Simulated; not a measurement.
Molecular dynamics of Rb3HSe2O8

The input (input.yaml):

```yaml
accuracy: low
crystal:
  lattice:
    - [5.351888, -3.181769, 0.0]
    - [5.351888, 3.181769, 0.0]
    - [-3.091345, 0.0, 7.946446]
  atoms:
    - { symbol: Rb, position: [-0.03114867, 0.03137968, -0.01429401] }
    - { symbol: Rb, position: [0.7864306, 0.784263, 0.39546395] }
    - { symbol: Rb, position: [0.19120552, 0.22566559, 0.60163075] }
    - { symbol: H, position: [0.48899659, 0.47423623, 0.00393027] }
    - { symbol: Se, position: [0.57773733, 0.57098632, 0.77428467] }
    - { symbol: Se, position: [0.4230289, 0.42691173, 0.22602721] }
    - { symbol: O, position: [0.27746716, 0.28632668, 0.24842811] }
    - { symbol: O, position: [0.71369466, 0.30896548, 0.3073716] }
    - { symbol: O, position: [0.28322861, 0.71944446, 0.29040765] }
    - { symbol: O, position: [0.70075767, 0.71740689, 0.72703197] }
    - { symbol: O, position: [0.28118438, 0.68169787, 0.71746494] }
    - { symbol: O, position: [0.69280236, 0.27162503, 0.6934722] }
    - { symbol: O, position: [0.64446279, 0.58120205, 0.98737095] }
    - { symbol: O, position: [0.42694644, 0.34168516, 0.00807688] }
basis:
  ecutwfc: 420.0
kpoints:
  mp_grid: { grid: [2, 2, 2] }
hamiltonian:
  xc: pbesol
scf:
  occupations: { method: fermi_dirac, width: 0.05 }
  lower_state_search: "off"
md:
  timestep: 0.5
  n_steps: 160
  ensemble: nvt_nose_hoover
  temperature: 650.0
  initial_velocities: maxwell_boltzmann
  seed: 405619
  nose_hoover: { tau: 200.0, chain_length: 5 }
```

Run as:

```bash
$ dft run input.yaml --threads 1 --pin off --max-ram 3072MiB --backend cpu --events-out ev --progress --plain --runs-dir out
```

It goes on from the last frame of an earlier run, with new velocities.

Output, in part (step lines):

```
md step     0: t =     0.00 fs  T =   650.0 K  F+E_penalty+E_count = -24999.07118959 eV  E_kin = 1.092247 eV  conserved = -24997.97894260 eV  (10 SCF iters)
md step     1: t =     0.50 fs  T =   660.0 K  F+E_penalty+E_count = -24999.08797628 eV  E_kin = 1.108981 eV  conserved = -24997.97899495 eV  (8 SCF iters)
md step     2: t =     1.00 fs  T =   669.7 K  F+E_penalty+E_count = -24999.10430965 eV  E_kin = 1.125267 eV  conserved = -24997.97904237 eV  (8 SCF iters)
md step     3: t =     1.50 fs  T =   678.6 K  F+E_penalty+E_count = -24999.11943334 eV  E_kin = 1.140349 eV  conserved = -24997.97908291 eV  (8 SCF iters)
md step     4: t =     2.00 fs  T =   686.5 K  F+E_penalty+E_count = -24999.13270161 eV  E_kin = 1.153585 eV  conserved = -24997.97911468 eV  (8 SCF iters)
md step     5: t =     2.50 fs  T =   693.0 K  F+E_penalty+E_count = -24999.14361142 eV  E_kin = 1.164471 eV  conserved = -24997.97913577 eV  (3 SCF iters)
md step     6: t =     3.00 fs  T =   697.9 K  F+E_penalty+E_count = -24999.15183014 eV  E_kin = 1.172678 eV  conserved = -24997.97914480 eV  (3 SCF iters)
md step     7: t =     3.50 fs  T =   701.1 K  F+E_penalty+E_count = -24999.15721371 eV  E_kin = 1.178061 eV  conserved = -24997.97914150 eV  (3 SCF iters)
[... lines left out ...]
md step   159: t =    79.50 fs  T =   454.3 K  F+E_penalty+E_count = -24998.72629464 eV  E_kin = 0.763376 eV  conserved = -24997.97898768 eV  (2 SCF iters)
md step   160: t =    80.00 fs  T =   456.2 K  F+E_penalty+E_count = -24998.72925332 eV  E_kin = 0.766611 eV  conserved = -24997.97903446 eV  (8 SCF iters)
```

The steps, from the saved trajectory:

| time (fs) | T (K) | potential energy less start (eV) | conserved less start (meV/atom) |
| --- | --- | --- | --- |
| 0.0 | 650 | 0.000 | 0.00 |
| 2.5 | 693 | -0.072 | -0.01 |
| 5.0 | 701 | -0.087 | -0.01 |
| 7.5 | 687 | -0.063 | 0.00 |
| 10.0 | 683 | -0.055 | 0.00 |
| 12.5 | 671 | -0.036 | -0.02 |
| 15.0 | 613 | 0.062 | 0.01 |
| 17.5 | 584 | 0.110 | -0.01 |
| 20.0 | 555 | 0.159 | 0.00 |
| 22.5 | 530 | 0.201 | 0.01 |
| 25.0 | 523 | 0.213 | 0.00 |
| 27.5 | 517 | 0.224 | 0.00 |
| 30.0 | 522 | 0.215 | 0.01 |
| 32.5 | 538 | 0.188 | -0.01 |
| 35.0 | 528 | 0.206 | 0.00 |
| 37.5 | 512 | 0.232 | -0.02 |
| 40.0 | 450 | 0.337 | 0.00 |
| 42.5 | 392 | 0.435 | 0.03 |
| 45.0 | 428 | 0.375 | 0.01 |
| 47.5 | 511 | 0.236 | -0.02 |
| 50.0 | 541 | 0.186 | -0.02 |
| 52.5 | 503 | 0.251 | 0.00 |
| 55.0 | 450 | 0.342 | 0.01 |
| 57.5 | 414 | 0.402 | 0.01 |
| 60.0 | 390 | 0.443 | 0.01 |
| 62.5 | 382 | 0.458 | 0.01 |
| 65.0 | 400 | 0.428 | 0.01 |
| 67.5 | 440 | 0.362 | 0.00 |
| 70.0 | 474 | 0.306 | -0.01 |
| 72.5 | 476 | 0.304 | -0.01 |
| 75.0 | 455 | 0.341 | 0.01 |
| 77.5 | 447 | 0.357 | 0.01 |
| 80.0 | 456 | 0.342 | -0.01 |

All steps were run. The conserved energy stayed within 0.031 meV per atom of its start (net change -0.0065 meV per atom), so the integration is sound. The mean temperature of the second half is 31 % below the set value. A run of 0.08 ps of so small a system gives no equilibrium averages. Limits of this set-up: coarse k mesh, low accuracy level.

Mean squared displacements from the first frame to the last, about the centre of mass: Rb 0.08 Å², H 0.08 Å², Se 0.06 Å², O 0.12 Å².

Last frame:

```xyz
14
Lattice="5.3519 -3.1818 0.0000 5.3519 3.1818 0.0000 -3.0913 0.0000 7.9464" Properties=species:S:1:pos:R:3
Rb 0.277 0.105 -0.077
Rb 7.379 -0.088 3.308
Rb 0.586 0.039 4.578
H 5.262 -0.265 -0.094
Se 3.647 0.054 6.028
Se 3.577 0.078 1.878
O 2.008 0.339 2.086
O 3.912 -1.351 2.552
O 4.311 1.360 2.492
O 5.224 0.416 5.782
O 2.642 1.271 5.675
O 3.110 -1.305 5.311
O 3.348 -0.259 7.750
O 4.019 -0.197 0.199
```

Time of the run: 12 min on 1 thread of Arm Neoverse V1 (shared host), peak memory 0.63 GiB.
